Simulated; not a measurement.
## Molecular dynamics of Rb₂LiVS₄

input.yaml

```yaml
accuracy: low
crystal:
  lattice:
    - [0.0, 6.5415, 11.582]
    - [2.9067, 0.0, 11.582]
    - [2.9067, 6.5415, 0.0]
  atoms:
    - { symbol: Rb, position: [0.07208114, 0.08284232, 0.41770843] }
    - { symbol: Rb, position: [0.45736564, 0.40016499, 0.00866607] }
    - { symbol: Rb, position: [0.2158303, 0.14838282, 0.83106651] }
    - { symbol: Rb, position: [0.81204606, 0.84534207, 0.15208807] }
    - { symbol: Li, position: [0.70805066, 0.80144958, 0.78338535] }
    - { symbol: Li, position: [0.52770677, 0.45551204, 0.49968468] }
    - { symbol: V, position: [0.2073184, 0.29486301, 0.28307642], spin: 1.5 }
    - { symbol: V, position: [0.02070827, -0.00221149, -0.00247788], spin: 1.5 }
    - { symbol: S, position: [0.13486592, 0.47928814, 0.53758648] }
    - { symbol: S, position: [0.38448734, 0.22319087, 0.9017984] }
    - { symbol: S, position: [0.84758953, 0.55259096, 0.44741329] }
    - { symbol: S, position: [0.4738979, 0.91991544, 0.18037045] }
    - { symbol: S, position: [0.07009646, 0.84703147, 0.7304445] }
    - { symbol: S, position: [0.87871618, 0.02642981, 0.35479243] }
    - { symbol: S, position: [0.39499583, 0.71504982, 0.81674048] }
    - { symbol: S, position: [0.7393357, 0.37852364, 0.11683455] }
magnetization:
  spin_polarized: true
basis:
  ecutwfc: 420.0
kpoints:
  mp_grid: { grid: [2, 2, 2] }
hamiltonian:
  xc: pbe
scf:
  occupations: { method: fermi_dirac, width: 0.05 }
  lower_state_search: "off"
md:
  timestep: 1.5
  n_steps: 150
  ensemble: nvt_nose_hoover
  temperature: 650.0
  initial_velocities: maxwell_boltzmann
  seed: 229081
  nose_hoover: { tau: 200.0, chain_length: 3 }
```

Command:

```bash
$ dft run input.yaml --threads 2 --pin off --max-ram 5120MiB --backend cpu --events-out ev --progress --plain --runs-dir out
```

It goes on from the last frame of an earlier run, with new velocities.

Output, in part (step lines):

```
md step     0: t =     0.00 fs  T =   650.0 K  F+E_penalty+E_count = -26538.73332840 eV  E_kin = 1.260285 eV  conserved = -26537.47304341 eV  (20 SCF iters)
md step     1: t =     1.50 fs  T =   649.9 K  F+E_penalty+E_count = -26538.73320967 eV  E_kin = 1.260162 eV  conserved = -26537.47304759 eV  (9 SCF iters)
md step     2: t =     3.00 fs  T =   646.3 K  F+E_penalty+E_count = -26538.72620673 eV  E_kin = 1.253186 eV  conserved = -26537.47302077 eV  (10 SCF iters)
md step     3: t =     4.50 fs  T =   639.5 K  F+E_penalty+E_count = -26538.71282217 eV  E_kin = 1.239861 eV  conserved = -26537.47296262 eV  (9 SCF iters)
md step     4: t =     6.00 fs  T =   629.8 K  F+E_penalty+E_count = -26538.69404478 eV  E_kin = 1.221172 eV  conserved = -26537.47287705 eV  (10 SCF iters)
md step     5: t =     7.50 fs  T =   618.1 K  F+E_penalty+E_count = -26538.67128568 eV  E_kin = 1.198526 eV  conserved = -26537.47277204 eV  (9 SCF iters)
md step     6: t =     9.00 fs  T =   605.3 K  F+E_penalty+E_count = -26538.64625117 eV  E_kin = 1.173618 eV  conserved = -26537.47265913 eV  (10 SCF iters)
md step     7: t =    10.50 fs  T =   592.2 K  F+E_penalty+E_count = -26538.62076370 eV  E_kin = 1.148261 eV  conserved = -26537.47255127 eV  (10 SCF iters)
[... lines left out ...]
md step   150: t =   225.00 fs  T =   556.5 K  F+E_penalty+E_count = -26538.20751481 eV  E_kin = 1.078902 eV  conserved = -26537.47223566 eV  (9 SCF iters)
```

The steps, from the saved trajectory:

```tsv
time (fs)	T (K)	potential energy less start (eV)	conserved less start (meV/atom)
0	650	0.000	0.00
7.5	618	0.062	0.02
15	560	0.176	0.04
22.5	543	0.208	0.03
30	542	0.211	0.02
37.5	514	0.267	0.01
45	452	0.389	0.03
52.5	402	0.488	0.04
60	386	0.522	0.03
67.5	370	0.558	0.03
75	352	0.599	0.04
82.5	369	0.569	0.04
90	421	0.477	0.03
97.5	471	0.387	0.03
105	515	0.313	0.02
112.5	528	0.301	0.02
120	516	0.338	0.04
127.5	529	0.325	0.03
135	540	0.318	0.02
142.5	518	0.378	0.03
150	481	0.465	0.04
157.5	447	0.546	0.05
165	450	0.555	0.05
172.5	501	0.473	0.04
180	550	0.398	0.02
187.5	556	0.409	0.03
195	544	0.455	0.06
202.5	570	0.426	0.04
210	606	0.381	0.03
217.5	598	0.422	0.04
225	556	0.526	0.05
```

All steps were run. The conserved energy stayed within 0.058 meV per atom of its start (net change 0.05 meV per atom), so the integration is sound. The mean temperature of the second half is 18 % below the set value. A run of 0.23 ps of so small a system gives no equilibrium averages. No Hubbard correction was used and the magnetic state wasn't searched. Limits of this set-up: coarse k mesh, low accuracy level.

Mean squared displacements from the first frame to the last, about the centre of mass: Rb 0.35 Å², Li 0.19 Å², V 0.08 Å², S 0.20 Å².

Last frame:

```xyz
16
Lattice="0.0000 6.5415 11.5820 2.9067 0.0000 11.5820 2.9067 6.5415 0.0000" Properties=species:S:1:pos:R:3
Rb 1.531 3.164 1.676
Rb 1.039 3.250 10.013
Rb 3.247 6.224 4.285
Rb 2.949 7.165 19.178
Li 4.492 9.764 17.301
Li 2.851 6.624 11.961
V 1.524 3.049 5.964
V -0.130 -0.121 0.055
S 2.930 4.053 7.218
S 3.007 8.362 6.990
S 2.620 8.537 16.003
S 3.392 4.751 16.483
S 4.260 5.498 10.327
S 1.357 7.619 10.477
S 4.726 7.904 12.836
S 1.062 5.271 12.991
```

Time of the run: 26 min on 2 threads of Intel(R) Xeon(R) Platinum 8488C (Sapphire Rapids), on a shared host, peak memory 1.2 GiB.
